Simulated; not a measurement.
**CrSi8Mo3: further runs on a relaxed guess**

This session takes a relaxed cell of CrSi8Mo3 and sets out to compute bands, density of states and charges, tighten the relaxation, test it by its phonons and see how the gap depends on the functional.

Method: DFT PBE, scalar-relativistic, plane waves, PAW, unless a step names another level.

**1. Starting point**

Symmetry: P4/mmm, No. 123, tetragonal system. The conventional cell has a = 4.510 Å, b = 4.510 Å, c = 7.797 Å, α = 90.00°, β = 90.00°, γ = 90.00°. Cr (site symmetry 4/mmm) is surrounded by 10 Si at 2.57 to 2.58 Å. Si (site symmetry 4mm) has 1 Cr at 2.57 Å and 5 Si at 2.61 to 2.66 Å and 4 Mo at 2.62 Å as nearest neighbours. Around Si (site symmetry 2mm) lie 5 Si at 2.52 to 2.63 Å and 2 Cr at 2.58 Å and 3 Mo at 2.58 to 2.64 Å. Around Si (site symmetry 4mm) lie 5 Si at 2.59 to 2.63 Å and 5 Mo at 2.60 to 2.61 Å. Around Mo (site symmetry mmm) lie 10 Si at 2.60 to 2.64 Å. Mo (site symmetry 4/mmm) has 10 Si at 2.58 to 2.61 Å as nearest neighbours.

As a file:

```xyz
12
Lattice="4.5097 0.0000 0.0000 0.0000 4.5097 0.0000 0.0000 0.0000 7.7969" Properties=species:S:1:pos:R:3 pbc="T T T"
Cr    0.0000    0.0000    0.0000
Si    0.0000    0.0000    5.2262
Si    0.0000    2.2548    1.2596
Si    2.2548    0.0000    1.2596
Si    2.2548    2.2548    5.1910
Si    0.0000    0.0000    2.5707
Si    0.0000    2.2548    6.5373
Si    2.2548    0.0000    6.5373
Si    2.2548    2.2548    2.6059
Mo    0.0000    2.2548    3.8984
Mo    2.2548    0.0000    3.8984
Mo    2.2548    2.2548    0.0000
```

The cell was relaxed beforehand at this level, from a generated guess; it is a trial structure. At a tolerance of 0.05 Å it has space group P4/mmm (No. 123); it has 13.21 Å³/atom, an uncorrected energy of -0.44 eV/atom over the elements.

**2. Bands, states and charges**

Input file input.yaml:

```yaml
crystal:
  lattice:
    - [4.5096725365, 0.0, 0.0]
    - [0.0, 4.5096725365, 0.0]
    - [0.0, 0.0, 7.7968970202]
  atoms:
    - { symbol: Cr, position: [0.0, 0.0, 0.0] }
    - { symbol: Si, position: [0.0, 0.0, 0.6702970005] }
    - { symbol: Si, position: [0.0, 0.5, 0.1615475058] }
    - { symbol: Si, position: [0.5, 0.0, 0.1615475058] }
    - { symbol: Si, position: [0.5, 0.5, 0.6657772631] }
    - { symbol: Si, position: [0.0, 0.0, 0.3297029995] }
    - { symbol: Si, position: [0.0, 0.5, 0.8384524942] }
    - { symbol: Si, position: [0.5, 0.0, 0.8384524942] }
    - { symbol: Si, position: [0.5, 0.5, 0.3342227369] }
    - { symbol: Mo, position: [0.0, 0.5, 0.5] }
    - { symbol: Mo, position: [0.5, 0.0, 0.5] }
    - { symbol: Mo, position: [0.5, 0.5, 0.0] }
basis:
  ecutwfc: 420
kpoints:
  mp_grid: { grid: [8, 8, 6] }
  band_path:
    path:
      - [[0.0, 0.0, 0.0], [0.0, 0.5, 0.0], [0.5, 0.5, 0.0], [0.0, 0.0, 0.0], [0.0, 0.0, 0.5], [0.0, 0.5, 0.5], [0.5, 0.5, 0.5], [0.0, 0.0, 0.5]]
      - [[0.0, 0.5, 0.0], [0.0, 0.5, 0.5]]
      - [[0.5, 0.5, 0.0], [0.5, 0.5, 0.5]]
    npoints: 10
hamiltonian:
  xc: pbe
scf:
  occupations: { method: gaussian, width: 0.1 }
  n_extra_bands: 30
output:
  forces: true
  stress: true
  eigenvalues: true
  populations: true
  dos: { projected: true, de: 0.02, nscf_kmesh: { grid: [10, 10, 8] } }
  bader: false
  write_density: true
  write_potential: true
  elf: true
  volumetric_format: npy
```

On the command line:

```console
$ dft run input.yaml --threads 1 --pin off --max-ram 2560MiB --backend cpu --events-out ev --progress --plain --runs-dir out
```

Log:

```text
Warning: RAYON_NUM_THREADS=1 ignored (pool sized by the plan → 1); use --threads N
scf.n_extra_bands = 30 over 44 filled bands (N_el = 88.0): the run solves 74 bands
Engine: dft, x86_64-unknown-linux-gnu
Pseudopotentials: kind: paw
Pseudopotential: Cr, paw, valence charge 14, recommended cutoff 420 eV (normal), Cr.paw
Pseudopotential: Si, paw, valence charge 4, recommended cutoff 420 eV (normal), Si.paw
Pseudopotential: Mo, paw, valence charge 14, recommended cutoff 420 eV (normal), Mo.paw
Functional definition: PBE
  parameter kappa = 0.804
  parameter beta = 0.06672455060314922
  exchange = pbe_x(kappa = kappa, mu = beta*pi^2/3)
  correlation = pbe_c(beta = beta)
Crystal: 12 atoms, lattice volume = 158.567 Å³
Basis set: ecut = 420 eV, 3083 PW (Γ), exchange–correlation on 64×64×108 points (8 copies of the dense FFT grid, shifted against one another)
Bands: 74, of which v1, the nominal top of the filled ones, is band 44 counted from 1 (43 counted from 0)
Symmetry: 16 space group operations
Space group: P4/mmm (ITA 123), of the structure as read, at distance tolerance 5.4e-5 Å
k-points: 60 of 384
Non-local potential: Cr, projectors of the file, l = 0: 3, l = 1: 2, l = 2: 3, l = 3: 1
Non-local potential: Si, projectors of the file, l = 0: 2, l = 1: 2, l = 2: 2
Non-local potential: Mo, projectors of the file, l = 0: 3, l = 1: 2, l = 2: 2, l = 3: 1
PAW form: soft (Blöchl's): semilocal exchange-correlation on the pseudo side does not see the compensation charge
PAW one-centre angular grid: Cr, 590 points (default); XC on 64 Gauss nodes
PAW one-centre angular grid: Si, 110 points (default); XC on 64 Gauss nodes
PAW one-centre angular grid: Mo, 590 points (default); XC on 64 Gauss nodes
Initial density: superposition of atomic densities (neutral atoms: chi_scale 0, normalization atom), corrected by the library's trained network
Initial wavefunctions: pseudopotential atomic-orbital guess
Functional: x = pbe(κ = 0.804, μ = 0.2195149727645171), c = pbe(β = 0.06672455060314922)
SCF iter   1: F=—  HF=-23337.642498 eV  |F-HF|=—  |Δ(HF+E_count)|=         —  Δρ=6.53e-3  dr2=1.04e-1  ethr=1.77e-3  ⟨swp⟩=5.7  Hψ=18567  notcnv=0  defer=398
preconditioner: auto → Kerker (q_TF=auto, 2.473 Å⁻¹)  [metal: Δε(μ)=0.041 eV  Ē_g=9.516 eV  σ=0.100 eV  W_gap=0.22  n_scr=38 (ndim 8)  ℏωp=22.1 eV  f_vac=0.000  D(μ)=1.04/eV (n_scr^D=2)]
SCF iter   2: F=—  HF=-23337.637137 eV  |F-HF|=—  |Δ(HF+E_count)|=   5.36e-3  Δρ=3.05e-3  dr2=2.65e-2  ethr=1.18e-4  ⟨swp⟩=1.0  Hψ=5160  notcnv=0  defer=499
SCF iter   3: F=—  HF=-23337.634087 eV  |F-HF|=—  |Δ(HF+E_count)|=   3.05e-3  Δρ=7.50e-4  dr2=1.72e-3  ethr=3.01e-5  ⟨swp⟩=2.3  Hψ=4060  notcnv=0  defer=499
SCF iter   4: F=—  HF=-23337.633867 eV  |F-HF|=—  |Δ(HF+E_count)|=   2.20e-4  Δρ=1.31e-4  dr2=3.49e-5  ethr=1.95e-6  ⟨swp⟩=2.5  Hψ=4403  notcnv=0  defer=499
SCF iter   5: F=—  HF=-23337.633865 eV  |F-HF|=—  |Δ(HF+E_count)|=   1.57e-6  Δρ=2.93e-5  dr2=1.44e-6  ethr=3.97e-8  ⟨swp⟩=2.0  Hψ=4633  notcnv=0  defer=499
SCF iter   6: F=-23337.633865 eV  HF=-23337.633865 eV  |F-HF|=3.55e-8  |Δ(HF+E_count)|=   1.79e-7  Δρ=6.11e-6  dr2=4.41e-8  ethr=1.14e-10  ⟨swp⟩=15.6  Hψ=32823  notcnv=0
SCF 1 converged in 6 iterations: F = -23337.633865 eV  dr2 = 4.41e-8
NSCF: frozen V_eff on 93 k-points
NSCF: frozen V_eff on 105 k-points
SCF converged after 6 iterations
Free energy (F): -23337.633865 eV
Harris-Foulkes:  -23337.633865 eV  (|F-HF|=3.55e-8)
Internal energy: -23337.628973 eV  (E = F + TS)
E sigma→0 (E₀):  -23337.631419 eV
Entropy (-TS):   -0.004892 eV (-0.408 meV/atom)
Fermi energy:    15.521744 eV
--- Per-component energies (eV) ---
  E_band       = -290.182788
  E_kinetic    = 2025.039604
  E_local      = -5251.191183  (includes V_loc(G=0)·N_el)
  E_nonlocal   = 706.354874
  E_hartree    = 2092.403888
  E_xc         = -1149.092571
  E_vxc        = -1263.108972  (∫ρ·V_xc dr)
  E_paw        = -14901.184870  (= ΣΔE_a)
  E_vpaw       = -692.082899  (= ΣTr[D̂ρ^β])
  E_aug_tail   = 0.000528  (compensation charges beyond the density's cutoff)
  E_ewald      = -6859.959242
  E_smearing   = -0.004892  (= −TS)
  E_closure    = 0.000000  (closes the sum)
  Σ components = -23337.633865   (vs F -23337.633865, Δ=0.00e0)
--- Forces (eV/Å), atoms counted from 1 ---
  atom   1  Cr    -0.00000000     0.00000000     0.00000000
  atom   2  Si     0.00000000     0.00000000    -0.00197915
  atom   3  Si     0.00000000     0.00000000     0.00250932
  atom   4  Si     0.00000000     0.00000000     0.00250932
  atom   5  Si     0.00000000     0.00000000    -0.00125008
  atom   6  Si     0.00000000     0.00000000     0.00197915
  atom   7  Si     0.00000000     0.00000000    -0.00250932
  atom   8  Si     0.00000000     0.00000000    -0.00250932
  atom   9  Si     0.00000000     0.00000000     0.00125008
  atom  10  Mo     0.00000000     0.00000000     0.00000000
  atom  11  Mo     0.00000000     0.00000000     0.00000000
  atom  12  Mo     0.00000000     0.00000000     0.00000000
  max |Σ_I F_I| component: 6.94e-18 eV/Å
--- Stress (GPa, compression-positive) ---
        0.026971       0.000000       0.000000
        0.000000       0.026971       0.000000
        0.000000       0.000000       0.003940
  P = ⅓ Tr σ = 0.0193 GPa (0.193 kbar)
--- Band table (eV; the first three rows and the last of 60) ---
  k-point 0: bands = ["-55.9925", "-45.1664", "-45.1526", "-45.1289", "-27.4105", "-27.4105", "-27.3013", "-19.4515", "-19.4515", "-19.3719", "-19.3719", "-19.3432", "-19.3011", "-19.2788", "-19.2280", "-19.2280", "2.0470", "3.9036", "5.4098", "6.5070", "6.6245", "9.0029", "9.0029", "9.2943", "9.7818", "9.7818", "10.2875", "10.4614", "11.2148", "11.2783", "12.1510", "12.1765", "12.6384", "12.6384", "12.9094", "13.1826", "13.1826", "13.5240", "14.0798", "14.0798", "15.0264", "15.0264", "15.0972", "15.0972", "15.6387", "16.0611", "16.9228", "17.3040", "17.9231", "18.2498", "18.3366", "18.3366", "18.3427", "18.8077", "18.8502", "19.0085", "19.0085", "19.1134", "19.3625", "19.8909", "20.3127", "20.3127", "20.3319", "20.3319", "20.5465", "20.5868", "20.9471", "21.4372", "23.0397", "23.3206", "23.7037", "24.3120", "24.3120", "24.6737"]
  k-point 1: bands = ["-55.9925", "-45.1664", "-45.1526", "-45.1289", "-27.4105", "-27.4105", "-27.3013", "-19.4515", "-19.4515", "-19.3719", "-19.3719", "-19.3427", "-19.3016", "-19.2788", "-19.2280", "-19.2280", "2.1197", "3.6254", "5.7636", "6.5313", "6.6492", "8.9405", "9.0373", "9.0373", "9.7230", "9.7230", "10.0183", "10.0561", "11.6497", "11.7508", "12.1929", "12.4975", "12.7360", "12.7360", "12.8835", "13.2096", "13.2096", "13.5610", "14.0231", "14.0231", "14.5061", "14.5061", "15.6403", "15.6821", "15.6821", "16.0593", "16.8841", "16.9211", "17.5470", "17.9231", "18.1462", "18.3386", "18.3386", "18.4439", "18.7366", "18.7366", "18.9837", "19.4711", "19.5089", "19.9005", "20.0635", "20.1555", "20.1555", "20.7097", "20.7097", "20.8855", "21.1790", "21.5900", "23.3870", "23.7666", "23.8542", "23.8542", "24.0705", "24.7489"]
  k-point 2: bands = ["-55.9925", "-45.1664", "-45.1526", "-45.1289", "-27.4105", "-27.4105", "-27.3013", "-19.4515", "-19.4515", "-19.3719", "-19.3719", "-19.3416", "-19.3027", "-19.2788", "-19.2280", "-19.2280", "2.3338", "3.1351", "6.4138", "6.6500", "6.7019", "8.2014", "9.1279", "9.1279", "9.5862", "9.5862", "9.6210", "9.6443", "12.2294", "12.3072", "12.5196", "12.8282", "12.9795", "12.9795", "13.1113", "13.2900", "13.2900", "13.6230", "13.8529", "13.8529", "14.0645", "14.0645", "15.6438", "16.0555", "16.1262", "16.3593", "16.3593", "16.5764", "16.9180", "17.5945", "17.8134", "17.8134", "17.9231", "18.3669", "18.5786", "18.8641", "18.8641", "19.3591", "19.7721", "19.7765", "19.7765", "19.9514", "20.5935", "20.8381", "21.0883", "21.4022", "21.4022", "21.8357", "23.0236", "23.0236", "24.3679", "24.9228", "25.1211", "25.4068"]
  k-point 59: bands = ["-55.9925", "-45.1523", "-45.1474", "-45.1474", "-27.4117", "-27.4117", "-27.3010", "-19.5007", "-19.4842", "-19.3805", "-19.3805", "-19.3077", "-19.3077", "-19.3008", "-19.2089", "-19.1959", "5.8024", "5.8024", "5.9413", "5.9611", "6.0298", "6.0396", "6.0962", "6.0962", "10.4334", "10.7957", "10.7957", "10.8941", "10.9113", "10.9113", "10.9711", "11.0731", "12.8265", "13.0147", "13.0147", "13.0557", "13.1997", "13.1997", "13.4891", "13.6606", "15.0519", "15.0716", "15.0716", "15.0969", "16.7337", "17.1981", "17.8250", "17.8250", "18.6717", "18.6717", "18.7337", "18.9412", "19.0013", "19.0013", "19.2513", "19.5572", "19.8209", "19.8209", "19.9466", "19.9507", "20.8117", "21.0711", "21.0711", "21.1597", "21.1660", "21.7436", "21.7436", "22.0581", "22.3064", "22.7236", "22.8865", "22.8865", "24.7122", "25.2967"]
--- Löwdin populations: 12 sites ---
  site symbol       q [e]
     0     Cr     13.9043
     1     Si      3.8818
     2     Si      3.8777
     3     Si      3.8777
     4     Si      3.8511
     5     Si      3.8818
     6     Si      3.8777
     7     Si      3.8777
     8     Si      3.8511
     9     Mo     14.0742
    10     Mo     14.0742
    11     Mo     14.1084
  spilling = 0.009801 (of n_electrons = 88.000000)
```

Wall time 97 s (1 thread of Intel Xeon Platinum 8488C (Sapphire Rapids), shared host); peak memory 1.1 GiB.

By site:

```
atom  Löwdin electrons
 Cr1             13.90
 Si2              3.88
 Si3              3.88
 Si4              3.88
 Si5              3.85
 Si6              3.88
 Si7              3.88
 Si8              3.88
 Si9              3.85
Mo10             14.07
Mo11             14.07
Mo12             14.11
```

The Löwdin counts miss 0.86 of the 88 electrons, which the atomic orbitals do not span, so they are no charges.

From bands.tsv, the levels nearest the Fermi level at the path's corners, in eV from the Fermi level:

```tsv
point	band 41	band 42	band 43	band 44	band 45	band 46	band 47	band 48
Γ	-0.49	-0.49	-0.42	-0.42	0.12	0.54	1.40	1.78
X	-1.55	-1.50	-0.81	-0.66	0.20	0.40	1.18	1.84
M	-0.65	-0.60	-0.59	-0.59	1.15	1.29	1.95	1.95
Γ	-0.49	-0.49	-0.42	-0.42	0.12	0.54	1.40	1.78
Z	-1.59	-1.59	0.12	0.20	0.53	0.58	1.40	1.52
R	-1.90	-1.88	-1.87	-1.63	1.04	1.21	1.48	1.52
A	-0.47	-0.45	-0.45	-0.42	1.21	1.68	2.30	2.30
Z	-1.59	-1.59	0.12	0.20	0.53	0.58	1.40	1.52
X	-1.55	-1.50	-0.81	-0.66	0.20	0.40	1.18	1.84
R	-1.90	-1.88	-1.87	-1.63	1.04	1.21	1.48	1.52
M	-0.65	-0.60	-0.59	-0.59	1.15	1.29	1.95	1.95
A	-0.47	-0.45	-0.45	-0.42	1.21	1.68	2.30	2.30
```

States per cell in windows of 1 eV, from dos.tsv and pdos.tsv (zero at the Fermi level):

```csv
from,to,total,Cr 3d,Si 3s,Si 3p,Mo 4d
-8,-7,2.43,0.09,0.86,0.90,0.51
-7,-6,2.66,0.08,0.40,1.46,0.58
-6,-5,4.74,0.14,0.27,3.16,0.96
-5,-4,3.22,0.15,0.49,1.59,0.82
-4,-3,6.07,0.36,0.68,2.29,2.33
-3,-2,13.21,1.22,0.62,4.71,6.15
-2,-1,8.49,2.20,0.28,2.82,2.91
-1,0,3.30,1.08,0.05,0.41,1.67
0,1,2.85,0.85,0.28,0.68,0.95
1,2,7.63,1.92,0.95,1.64,2.75
2,3,7.73,0.69,1.30,2.26,2.73
3,4,7.52,0.39,0.99,2.41,1.85
4,5,7.26,0.22,0.83,2.94,1.31
5,6,6.34,0.11,0.56,2.79,0.86
```

Below -8 eV lie 44 or so more states.

Density in a lattice plane of the grid's cell (edges 4.51 and 7.80 Å, at 0.000 of the third edge), which holds Cr and Si and Mo.

Ten even steps from ' ' (0.07 e/Å³) to '@' (22.73 e/Å³):
```
==::                      ::
                            
                            
                            
                            
                            
                            
                            
            ::::::          
          ..::::::..        
            ::::::          
                            
                            
                            
                            
                            
                            
                            
==::                      ::
@@++..                  ..++
```
Columns run along the first of these edges and rows up along the second, over one cell in 14 and 20 even steps from the bottom left corner. Atoms in the plane (fractional): Cr at (0.00, 0.00), Si at (0.00, 0.67), Si at (0.50, 0.16), Si at (0.00, 0.33), Si at (0.50, 0.84), Mo at (0.50, 0.50).

ELF in the same plane.

Ten even steps from ' ' (0.17) to '@' (0.95):
```
%%##--  --++++==++++--  --##
      ::**++::  ::++**::    
..::--++**==..--..==**++--::
####**++**==......==**++**##
++++**********************++
::..==**++++******++++**==..
::..==**==::......::==**==..
..--**++::..--==--..::++**--
======::..++##**##++..::====
------..::**++::++**::..----
======::..++##**##++..::====
..--**++::..--==--..::++**--
::..==**==::......::==**==..
::..==**++++******++++**==..
++++**********************++
####**++**==......==**++**##
..::--++**==..--..==**++--::
      ::**++::  ::++**::    
%%##--  --++++==++++--  --##
@@@@++  ..--======--..  ++@@
```
Columns run along the first of these edges and rows up along the second, over one cell in 14 and 20 even steps from the bottom left corner. Atoms in the plane (fractional): Cr at (0.00, 0.00), Si at (0.00, 0.67), Si at (0.50, 0.16), Si at (0.00, 0.33), Si at (0.50, 0.84), Mo at (0.50, 0.50).

Both are smooth fields of the valence electrons: close to the nuclei they are not physical.

Maxima of ELF outside the ion cores: 0.78 on the Si–Cr line, 1.0 Å from Si; 0.78 on the Si–Mo line, 0.9 Å from Si; 0.77 in the shell around Si, 0.8 Å from Si.

[end of part 1 of 4]
